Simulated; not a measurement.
# SiP2O7: the cost of one run

Program: an electronic-structure code. Level of theory: DFT, PBE, plane-wave PAW, default files, scalar-relativistic, frozen cores, as far as a step names no other. These are calculated values, not measurements.

### 1 Starting point

It takes space group P6_3/m (No. 176, hexagonal). Conventional cell: a = 4.716 Å, b = 4.716 Å, c = 11.917 Å, α = 90.00°, β = 90.00°, γ = 120.00°. Around Si (site symmetry -3) lie 6 O at 1.77 Å. Around P (site symmetry 3) lie 4 O at 1.52 to 1.56 Å. O (site symmetry -6) has 2 P at 1.56 Å as nearest neighbours.

As a file:

```
Si P O
1.0
     4.71580    0.00000    0.00000
    -2.35790    4.08400    0.00000
     0.00000    0.00000   11.91700
Si P O
2 4 14
Direct
  0.00000 0.00000 0.01040
  0.00000 0.00000 0.51040
  0.66667 0.33333 0.39118
  0.33333 0.66667 0.89118
  0.66667 0.33333 0.12962
  0.33333 0.66667 0.62962
  0.94501 0.27345 0.09717
  0.67155 0.94501 0.59717
  0.72655 0.67155 0.09717
  0.05499 0.72655 0.59717
  0.32845 0.05499 0.09717
  0.27345 0.32845 0.59717
  0.66667 0.33333 0.26040
  0.33333 0.66667 0.76040
  0.94502 0.27346 0.42363
  0.67155 0.94502 0.92363
  0.72654 0.67155 0.42363
  0.05498 0.72654 0.92363
  0.32845 0.05498 0.42363
  0.27346 0.32845 0.92363
```

The earlier run gave: gap on the mesh 6.23 eV, largest force 0.016 eV/Å, pressure 5.0 GPa.

Site by site (atoms counted from 1):

| site | atoms | first shell | V_zz (10²¹ V/m²) | η | C_Q (MHz) |
| --- | --- | --- | --- | --- | --- |
| Si | 1, 2 | 6 O at 1.77 Å | 0.23 | 0.00 | – |
| P | 3, 4, 5, 6 | 4 O at 1.52–1.56 Å | 4.14 | 0.00 | – |
| O7 | 7, 8, 9, 10, … | 1 P at 1.52 Å, 1 Si at 1.77 Å, angle 137° | 12.47 | 0.30 | -7.71 (¹⁷O) |
| O13 | 13, 14 | 2 P at 1.56 Å, angle 180° | 16.41 | 0.00 | -10.1 (¹⁷O) |

C_Q = eQV_zz/h, which is 24.18 MHz for Q = 1 b and V_zz = 10²¹ V/m²; η = (V_xx − V_yy)/V_zz. Q values from Pyykkö, Mol. Phys. 116, 1328 (2018). A dash under C_Q marks elements without a common quadrupolar isotope.

### 2 Trying other settings (scf.occupations.width removed, scf.occupations.method = tetrahedron, basis.xc_grid = 3)

input.yaml

```yaml
crystal:
  lattice:
    - [4.7158, 0.0, 0.0]
    - [-2.3579, 4.0840025992, 0.0]
    - [0.0, 0.0, 11.917]
  atoms:
    - { symbol: Si, position: [0.0, 0.0, 0.0104003534] }
    - { symbol: Si, position: [0.0, 0.0, 0.5104003534] }
    - { symbol: P, position: [0.6666666667, 0.3333333333, 0.3911775279] }
    - { symbol: P, position: [0.3333333333, 0.6666666667, 0.8911775279] }
    - { symbol: P, position: [0.6666666667, 0.3333333333, 0.1296231543] }
    - { symbol: P, position: [0.3333333333, 0.6666666667, 0.6296231543] }
    - { symbol: O, position: [0.9450051746, 0.2734530312, 0.0971670619] }
    - { symbol: O, position: [0.6715521434, 0.9450051746, 0.5971670619] }
    - { symbol: O, position: [0.7265469688, 0.6715521434, 0.0971670619] }
    - { symbol: O, position: [0.0549948254, 0.7265469688, 0.5971670619] }
    - { symbol: O, position: [0.3284478566, 0.0549948254, 0.0971670619] }
    - { symbol: O, position: [0.2734530312, 0.3284478566, 0.5971670619] }
    - { symbol: O, position: [0.6666666667, 0.3333333333, 0.2604010371] }
    - { symbol: O, position: [0.3333333333, 0.6666666667, 0.7604010371] }
    - { symbol: O, position: [0.9450156979, 0.2734616475, 0.4236322472] }
    - { symbol: O, position: [0.6715540504, 0.9450156979, 0.9236322472] }
    - { symbol: O, position: [0.7265383525, 0.6715540504, 0.4236322472] }
    - { symbol: O, position: [0.0549843021, 0.7265383525, 0.9236322472] }
    - { symbol: O, position: [0.3284459496, 0.0549843021, 0.4236322472] }
    - { symbol: O, position: [0.2734616475, 0.3284459496, 0.9236322472] }
kpoints:
  mp_grid: { grid: [5, 5, 2] }
scf:
  occupations: { method: tetrahedron }
hamiltonian:
  xc: pbe
  pseudopotentials: { kind: paw, frozen_core: stored }
output:
  forces: true
  stress: true
  populations: true
  efg: { quadrupole_moments_barn: { O: -0.02558 } }
basis:
  xc_grid: 3
```

Started as:

```sh
$ dft run input.yaml --threads 1 --pin off --max-ram 3072MiB --backend cpu --events-out ev --progress --plain --runs-dir out
```

What time and memory should one allow on 1 thread of AMD EPYC 9R14 (Zen 4), shared host?

About 6.6 s, with a peak of 0.6 GiB.
